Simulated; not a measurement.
Geometry optimisation, DFT PBE, scalar-relativistic, plane waves, PAW.

Input:

```yaml
accuracy: low
crystal:
  lattice:
    - [0.0, 4.1655, 4.1655]
    - [4.1655, 0.0, 4.1655]
    - [4.1655, 4.1655, 0.0]
  atoms:
    - { symbol: Mg, position: [0.0, 0.0, 0.0] }
    - { symbol: O, position: [0.25, 0.25, 0.25] }
    - { symbol: Mg, position: [0.0, 0.0, 0.5] }
    - { symbol: O, position: [0.25, 0.25, 0.75] }
    - { symbol: Mg, position: [0.0, 0.5, 0.0] }
    - { symbol: O, position: [0.25, 0.75, 0.25] }
    - { symbol: Mg, position: [0.0, 0.5, 0.5] }
    - { symbol: O, position: [0.25, 0.75, 0.75] }
    - { symbol: Mg, position: [0.5, 0.0, 0.0] }
    - { symbol: O, position: [0.75, 0.25, 0.25] }
    - { symbol: Mg, position: [0.5, 0.0, 0.5] }
    - { symbol: O, position: [0.75, 0.25, 0.75] }
    - { symbol: Mg, position: [0.5, 0.5, 0.0] }
    - { symbol: O, position: [0.75, 0.75, 0.25] }
    - { symbol: Mg, position: [0.5, 0.5, 0.5] }
    - { symbol: O, position: [0.75, 0.75, 0.75] }
    - { symbol: Cu, position: [0.8776126, 0.8816929, 0.3667643] }
total_charge: 1
basis:
  ecutwfc: 420.0
kpoints:
  mp_grid: { grid: [2, 2, 2] }
hamiltonian:
  xc: pbe
scf:
  occupations: { method: fermi_dirac, width: 0.02 }
  lower_state_search: "off"
relax:
  f_tol: 0.08
  max_steps: 25
  adjacent_minimum: "off"
```

Launched with:

```bash
$ dft run input.yaml --threads 1 --pin off --max-ram 3072MiB --backend cpu --events-out ev --progress --plain --runs-dir out
```

**Question.** Where does it end, and by what steps?

**Answer.** The forces met the threshold. The threshold is loose, so the end isn't yet a minimum. Limits of this set-up: coarse k mesh, low accuracy level, charged cell in a uniform background, uncorrected. After 4 steps the energy has fallen by 5.560 eV; Mg1 moved furthest, 0.25 Å.

```csv
step,energy less start (eV),largest force component (eV/Å),accepted
0,0.0000,6.971,yes
1,-4.0967,3.188,yes
2,-5.5370,0.331,yes
3,-5.5599,0.119,yes
4,-5.5603,0.079,yes
```

```xyz
17
Lattice="0.0000 4.1655 4.1655 4.1655 0.0000 4.1655 4.1655 4.1655 0.0000" Properties=species:S:1:pos:R:3
Mg -0.148 -0.147 0.145
O 2.077 2.076 2.089
Mg 2.222 2.223 0.136
O 4.173 4.173 2.091
Mg 2.088 -0.005 2.076
O 4.103 2.148 4.225
Mg 4.038 2.213 1.952
O 6.238 4.175 4.156
Mg -0.005 2.089 2.076
O 2.152 4.100 4.230
Mg 2.217 4.034 1.946
O 4.174 6.239 4.158
Mg 2.088 2.088 4.170
O 4.107 4.108 6.186
Mg 4.161 4.161 4.169
O 6.301 6.302 6.194
Cu 5.203 5.191 7.316
```

Time of the run: 14 s on 1 thread of Intel(R) Xeon(R) Platinum 8559C (Emerald Rapids), with other jobs on the host, peak memory 0.5 GiB.
